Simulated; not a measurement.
# CH2BF2N: one molecule under many settings, part 2 of 2

Gaussian basis; the settings change from run to run. Earlier steps stand in the parts before.

## Step 6: wB97/6-31++G**

This run has high accuracy, the search for lower states set to light.

The input, in.yaml:

```yaml
crystal:
  periodic: [false, false, false]
  atoms:
    - {symbol: F, position_ang: [-2.223499, 0.252134, 0.383869]}
    - {symbol: B, position_ang: [-0.936097, 0.144603, 0.166841]}
    - {symbol: N, position_ang: [0.291206, 0.402900, 0.679221]}
    - {symbol: C, position_ang: [0.328844, -0.273564, -0.597056]}
    - {symbol: F, position_ang: [0.782999, -1.574754, -0.554399]}
    - {symbol: H, position_ang: [0.997898, 0.752068, 1.304312]}
    - {symbol: H, position_ang: [0.819649, 0.228611, -1.428488]}
basis:
  gaussian: {orbitals: "6-31++G**"}
hamiltonian: {xc: {name: wB97}}
accuracy: high
scf: {lower_state_search: light}
```

Command:

```bash
> dft run in.yaml --threads 2 --pin off --events-out ev --progress --plain --max-ram 4352MiB
```

What it wrote:

```text
Functional definition: wB97
  name "wB97"
  cite "Chai & Head-Gordon, J. Chem. Phys. 128, 084106 (2008) doi:10.1063/1.2834918"
  cite "Becke, J. Chem. Phys. 107, 8554 (1997) doi:10.1063/1.475007"
  parameter omega = 0.4/bohr
  parameter cx1 = 1.13116
  parameter cx2 = -2.74915
  parameter cx3 = 12.0900
  parameter cx4 = -5.71642
  parameter css1 = -2.55352
  parameter css2 = 11.8926
  parameter css3 = -26.9452
  parameter css4 = 17.0927
  parameter cos1 = 3.99051
  parameter cos2 = -17.0066
  parameter cos3 = 1.07292
  parameter cos4 = 8.88211
  # The coefficients of nought are those of the uniform gas.
  exchange = spin_sum(e_x_unif_sr(omega)*poly(b97_u_x, 1, cx1, cx2, cx3, cx4)) + exact_x_lr(omega)
  correlation = spin_sum(e_c_pw_same_spin*poly(b97_u_same, 1, css1, css2, css3, css4))
      + integral(e_c_pw_opposite_spin*poly(b97_u_opposite, 1, cos1, cos2, cos3, cos4))
2191 factors; integrals over basis functions are off by at most 3.2e-9 eV
592 factors; integrals over basis functions are off by at most 2.2e-9 eV
mean field evaluation 1: about -8664.9504 eV, gradient 4.9e1 eV
mean field evaluation 2: about -8666.3892 eV, gradient 4.2e1 eV
mean field evaluation 4: about -8669.4010 eV, gradient 1.4e0 eV
mean field evaluation 8: about -8669.4043 eV, gradient 4.1e-2 eV
mean field evaluation 16: about -8669.4043 eV, gradient 3.2e-5 eV
mean field -8669.40432798 eV, -318.5947327201 hartree, gradient 8.8e-8 eV, S^2 0.000000; 0 other end points of the search recorded, 0 dependent functions left out
reference -8669.40432595 eV, -318.5947326452 hartree; 19, 19 occupied and 88, 88 virtual orbitals, 2191 factors
Total energy: -8669.40432595 eV, -318.5947326452 hartree
```

Run time: 15 s. Hardware: 2 threads of Arm Neoverse V1, shared host; peak memory 0.53 GiB.

## Step 7: PBE/def2-TZVP

Options: D4 dispersion, high accuracy.

Edit in.yaml of step 6 so:

```diff
@@ -11,5 +11,4 @@
 basis:
-  gaussian: {orbitals: "6-31++G**"}
-hamiltonian: {xc: {name: wB97}}
+  gaussian: {orbitals: def2-TZVP}
+hamiltonian: {xc: {name: PBE}, dispersion: d4}
 accuracy: high
-scf: {lower_state_search: light}
```

Same command.

What it wrote:

```text
Functional definition: PBE
  name "PBE"
  cite "Perdew, Burke & Ernzerhof, Phys. Rev. Lett. 77, 3865 (1996) doi:10.1103/PhysRevLett.77.3865"
  parent pbe
  parameter kappa = 0.804
  parameter beta = 0.06672455060314922
  exchange = pbe_x(kappa = kappa, mu = beta*pi^2/3)
  correlation = pbe_c(beta = beta)
2857 factors; integrals over basis functions are off by at most 5.4e-9 eV
mean field evaluation 1: about -8655.5492 eV, gradient 7.0e1 eV
mean field evaluation 2: about -8632.9442 eV, gradient 1.2e2 eV
mean field evaluation 4: about -8664.6386 eV, gradient 1.0e1 eV
mean field evaluation 8: about -8664.7823 eV, gradient 7.9e-1 eV
mean field evaluation 16: about -8664.7834 eV, gradient 6.9e-5 eV
mean field -8664.78342521 eV, -318.4249176753 hartree, gradient 4.1e-8 eV, S^2 0.000000; 0 other end points of the search recorded, 0 dependent functions left out
reference -8664.78342900 eV, -318.4249178146 hartree; 19, 19 occupied and 148, 148 virtual orbitals, 2857 factors
Total energy: -8664.88502799 eV, -318.4286515085 hartree
```

It took 8 s on 2 threads of Arm Neoverse V1, shared host; peak memory 0.58 GiB.

## Step 8: B3LYP5/aug-cc-pVTZ

This run has atoms shaken by 0.08 Å.

The input, in.yaml:

```yaml
crystal:
  periodic: [false, false, false]
  atoms:
    - {symbol: F, position_ang: [-2.191621, 0.242929, 0.429264]}
    - {symbol: B, position_ang: [-0.943128, 0.058762, 0.107884]}
    - {symbol: N, position_ang: [0.229642, 0.414694, 0.591437]}
    - {symbol: C, position_ang: [0.359772, -0.220386, -0.559610]}
    - {symbol: F, position_ang: [0.796351, -1.666123, -0.495071]}
    - {symbol: H, position_ang: [0.921540, 0.743896, 1.257192]}
    - {symbol: H, position_ang: [0.916692, 0.202612, -1.423317]}
basis:
  gaussian: {orbitals: aug-cc-pVTZ}
hamiltonian: {xc: {name: B3LYP5}}
```

Launched as before.

What it wrote:

```text
Functional definition: B3LYP5
  name "B3LYP5"
  cite "Stephens, Devlin, Chabalowski & Frisch, J. Phys. Chem. 98, 11623 (1994) doi:10.1021/j100096a001"
  cite "Becke, Phys. Rev. A 38, 3098 (1988) doi:10.1103/PhysRevA.38.3098"
  cite "Lee, Yang & Parr, Phys. Rev. B 37, 785 (1988) doi:10.1103/PhysRevB.37.785"
  cite "Vosko, Wilk & Nusair, Can. J. Phys. 58, 1200 (1980) doi:10.1139/p80-159"
  parameter a0 = 0.2
  parameter ax = 0.72
  parameter ac = 0.81
  exchange = (1 - a0 - ax)*slater_x + ax*b88_x + a0*exact_x
  correlation = (1 - ac)*vwn5_c + ac*lyp_c
1177 factors; their error is unknown
mean field evaluation 1: about -8661.0425 eV, gradient 6.9e1 eV
mean field evaluation 2: about -8652.8137 eV, gradient 9.1e1 eV
mean field evaluation 4: about -8669.4368 eV, gradient 6.7e0 eV
mean field evaluation 8: about -8669.5012 eV, gradient 1.7e-1 eV
mean field evaluation 16: about -8669.4823 eV, gradient 1.1e-4 eV
mean field -8669.48231995 eV, -318.5975988720 hartree, gradient 1.6e-5 eV, S^2 0.000000; 0 other end points of the search recorded, 0 dependent functions left out
reference -8669.48258678 eV, -318.5976086776 hartree; 19, 19 occupied and 257, 257 virtual orbitals, 1177 factors
Total energy: -8669.48258678 eV, -318.5976086776 hartree
```

Run time: 5.5 s. Hardware: 2 threads of Arm Neoverse V1, shared host; peak memory 0.5 GiB.

## Step 9: B97/def2-SVP

The input, in.yaml:

```yaml
crystal:
  periodic: [false, false, false]
  atoms:
    - {symbol: F, position_ang: [-2.223499, 0.252134, 0.383869]}
    - {symbol: B, position_ang: [-0.936097, 0.144603, 0.166841]}
    - {symbol: N, position_ang: [0.291206, 0.402900, 0.679221]}
    - {symbol: C, position_ang: [0.328844, -0.273564, -0.597056]}
    - {symbol: F, position_ang: [0.782999, -1.574754, -0.554399]}
    - {symbol: H, position_ang: [0.997898, 0.752068, 1.304312]}
    - {symbol: H, position_ang: [0.819649, 0.228611, -1.428488]}
basis:
  gaussian: {orbitals: def2-SVP}
hamiltonian: {xc: {name: B97}}
output: {forces: true}
```

The command is unchanged.

What it wrote:

```text
Functional definition: B97
  name "B97"
  cite "Becke, J. Chem. Phys. 107, 8554 (1997) doi:10.1063/1.475007"
  parameter cx = 0.1943
  parameter cx0 = 0.8094
  parameter cx1 = 0.5073
  parameter cx2 = 0.7481
  parameter css0 = 0.1737
  parameter css1 = 2.3487
  parameter css2 = -2.4868
  parameter cos0 = 0.9454
  parameter cos1 = 0.7471
  parameter cos2 = -4.5961
  exchange = spin_sum(e_x_unif_s*poly(b97_u_x, cx0, cx1, cx2)) + cx*exact_x
  correlation = spin_sum(e_c_pw_same_spin*poly(b97_u_same, css0, css1, css2))
      + integral(e_c_pw_opposite_spin*poly(b97_u_opposite, cos0, cos1, cos2))
790 factors; integrals over basis functions are off by at most 1.2e-3 eV
mean field evaluation 1: about -8656.1226 eV, gradient 4.9e1 eV
mean field evaluation 2: about -8652.1272 eV, gradient 6.5e1 eV
mean field evaluation 4: about -8660.7482 eV, gradient 2.6e0 eV
mean field evaluation 8: about -8660.9298 eV, gradient 1.5e-1 eV
mean field evaluation 16: about -8660.9298 eV, gradient 3.4e-5 eV
mean field -8660.92982605 eV, -318.2833005181 hartree, gradient 3.4e-5 eV, S^2 0.000000; 0 other end points of the search recorded, 0 dependent functions left out
the calculation of the forces begins
reference -8660.92984364 eV, -318.2833011645 hartree; 19, 19 occupied and 61, 61 virtual orbitals, 790 factors
Total energy: -8660.92984364 eV, -318.2833011645 hartree
Atom 0 at    -2.223499     0.252134     0.383869 Å, force    -0.377516     0.031615     0.050255 eV/Å
Atom 1 at    -0.936097     0.144603     0.166841 Å, force    -0.323871    -0.013352    -0.022753 eV/Å
Atom 2 at     0.291206     0.402900     0.679221 Å, force     0.098574     0.167576     0.171040 eV/Å
Atom 3 at     0.328844    -0.273564    -0.597056 Å, force     0.103088    -0.469579    -0.062254 eV/Å
Atom 4 at     0.782999    -1.574754    -0.554399 Å, force     0.020396    -0.079332    -0.030771 eV/Å
Atom 5 at     0.997898     0.752068     1.304312 Å, force     0.279376     0.118605     0.255791 eV/Å
Atom 6 at     0.819649     0.228611    -1.428488 Å, force     0.199953     0.244468    -0.361308 eV/Å
Dipole moment:     0.238888     0.398354     0.131319 e Å
```

Wall time 2.9 s (2 threads of Arm Neoverse V1, shared host).

Largest force 0.485 eV/Å, dipole 2.32 D.

## Step 10: wB97M-V/def2-TZVPP

Options: unrestricted orbitals.

Edit in.yaml of step 9 so:

```diff
@@ -11,4 +11,4 @@
 basis:
-  gaussian: {orbitals: def2-SVP}
-hamiltonian: {xc: {name: B97}}
-output: {forces: true}
+  gaussian: {orbitals: def2-TZVPP}
+magnetization: {spin_polarized: true, initial_magnetization: 0}
+hamiltonian: {xc: {name: wB97M-V}}
```

Same command.

What it wrote:

```text
Functional definition: wB97M-V
  name "wB97M-V"
  cite "Mardirossian & Head-Gordon, J. Chem. Phys. 144, 214110 (2016) doi:10.1063/1.4952647"
  cite "Becke, J. Chem. Phys. 107, 8554 (1997) doi:10.1063/1.475007"
  cite "Vydrov & Van Voorhis, J. Chem. Phys. 133, 244103 (2010) doi:10.1063/1.3521275"
  # Of w^i u^j: cxij and so on, Table III.
  parameter omega = 0.3/bohr
  parameter cx = 0.15
  parameter cx01 = 1.007
  parameter cx10 = 0.259
  parameter css00 = 0.443
  parameter css04 = -1.437
  parameter css10 = -4.535
  parameter css20 = -3.390
  parameter css43 = 4.278
  parameter cos00 = 1.000
  parameter cos10 = 1.358
  parameter cos20 = 2.924
  parameter cos21 = -8.812
  parameter cos60 = -1.390
  parameter cos61 = 9.142
  parameter b = 6.0
  parameter c = 0.01
  gx(w, u) = 1 - cx + cx01*u + cx10*w
  gss(w, u) = css00 + css04*u^4 + css10*w + css20*w^2 + css43*w^4*u^3
  gos(w, u) = cos00 + cos10*w + (cos20 + cos21*u)*w^2 + (cos60 + cos61*u)*w^6
  exchange = spin_sum(e_x_unif_sr(omega)*gx(b97_w, b97_u_x)) + cx*exact_x_sr(omega) + exact_x_lr(omega)
  correlation = spin_sum(e_c_pw_mod_same_spin*gss(b97_w, b97_u_same))
      + integral(e_c_pw_mod_opposite_spin*gos(b97_w_opposite, b97_u_opposite)) + vv10(b, c)
934 factors; their error is unknown
211 factors; integrals over basis functions are off by at most 8.4e-6 eV
mean field evaluation 1: about -8667.3379 eV, gradient 3.5e1 eV
mean field evaluation 2: about -8668.2175 eV, gradient 3.3e1 eV
mean field evaluation 4: about -8671.6104 eV, gradient 1.3e0 eV
mean field evaluation 8: about -8671.6222 eV, gradient 3.9e-2 eV
mean field evaluation 16: about -8671.6299 eV, gradient 9.5e-5 eV
mean field -8671.62985511 eV, -318.6765193334 hartree, gradient 4.3e-5 eV, S^2 0.000000; 0 other end points of the search recorded, 0 dependent functions left out
reference -8671.62989782 eV, -318.6765209032 hartree; 19, 19 occupied and 164, 164 virtual orbitals, 934 factors
Total energy: -8671.62989782 eV, -318.6765209032 hartree
```

It took 13 s on 2 threads of Arm Neoverse V1, shared host; peak memory 0.59 GiB.

⟨S²⟩ 0.000.

## Step 11: The runs in one table

```csv
level,charge,multiplicity,geometry,functions,energy (eV),time
rPW86-PBE/cc-pVDZ,0,1,relaxed,80,-8686.161,8 s
B3LYP/ANO-RCC-VTZP,0,1,relaxed,178,-8680.696,9 s
wPBEh/aug-cc-pVDZ,0,1,relaxed,133,-8663.111,3.2 s
rPW86-PBE/def2-mTZVP,0,1,relaxed,101,-8691.307,3.9 s
wB97/6-31++G**,0,1,relaxed,107,-8669.404,15 s
PBE/def2-TZVP,0,1,relaxed,167,-8664.885,8 s
B3LYP5/aug-cc-pVTZ,0,1,shaken,276,-8669.483,5.5 s
B97/def2-SVP,0,1,relaxed,80,-8660.930,2.9 s
wB97M-V/def2-TZVPP,0,1,relaxed,183,-8671.630,13 s
```

## Step 12: Summary of results

The summary covers parts 1 to 2.

| quantity | value |
| --- | --- |
| runs | 9 |
| quickest | B97/def2-SVP, 2.9 s |
| slowest | wB97/6-31++G**, 15 s |
| spread of total energies, same state and geometry | 30.4 eV |
| dipole, same state and geometry | 2.18 to 2.39 D |

**Reading.** Run time spans a factor of 5, from B97/def2-SVP to wB97/6-31++G**. The jobs differ in tasks and options as well as level. Total energies at one charge and spin differ by 30 eV between levels, so only differences within one level mean anything. At the PBE0-D4/def2-TZVP geometry and in the same state, runs without warnings or point charges leave forces up to 1.28 eV/Å (rPW86-PBE/def2-mTZVP). At that geometry and state the dipole changes by 10 % between the lowest and highest value.
